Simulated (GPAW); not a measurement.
CdHgSe2:

```
Hg Cd Se
1.0
     4.36423    0.00000    0.00000
     0.00000    4.36423    0.00000
     0.00000    0.00000    6.15924
Hg Cd Se
1 1 2
Direct
  0.00000 0.00000 0.00000
  0.50000 0.50000 0.50000
  0.50000 0.00000 0.74699
  0.00000 0.50000 0.25301
```

The cell comes from a database or a generator and needn't be the stable form of this composition.

Base run:

* Program: GPAW 26.7.0
* Functional: LDA
* Potentials or basis: the program's PAW data sets (release 1.2.1) made for this functional
* Cutoff: 600 eV
* Basis: pw
* k mesh: 5 × 5 × 4
* Occupations: fermi-dirac, width 0.05 eV
* Spin: no spin polarisation

Its results: pressure -3.1 GPa; largest force 0.044 eV/Å.

**Question.** The run is repeated on the same cell with these changes: functional from LDA to PBEsol; potentials or basis from the program's PAW data sets (release 1.2.1) made for this functional to PAW data sets generated in the run's folder for this functional. What comes out?

**Answer.** Pressure -1.3 GPa; largest force 0.043 eV/Å.

Wall times with 4 atoms in the input: PBEsol band structure, 3.3 min; LDA band structure, 3.4 min. They ran on one thread of Arm Neoverse V2. Each time covers all that its run computed. The hosts were shared, so the times are rough.
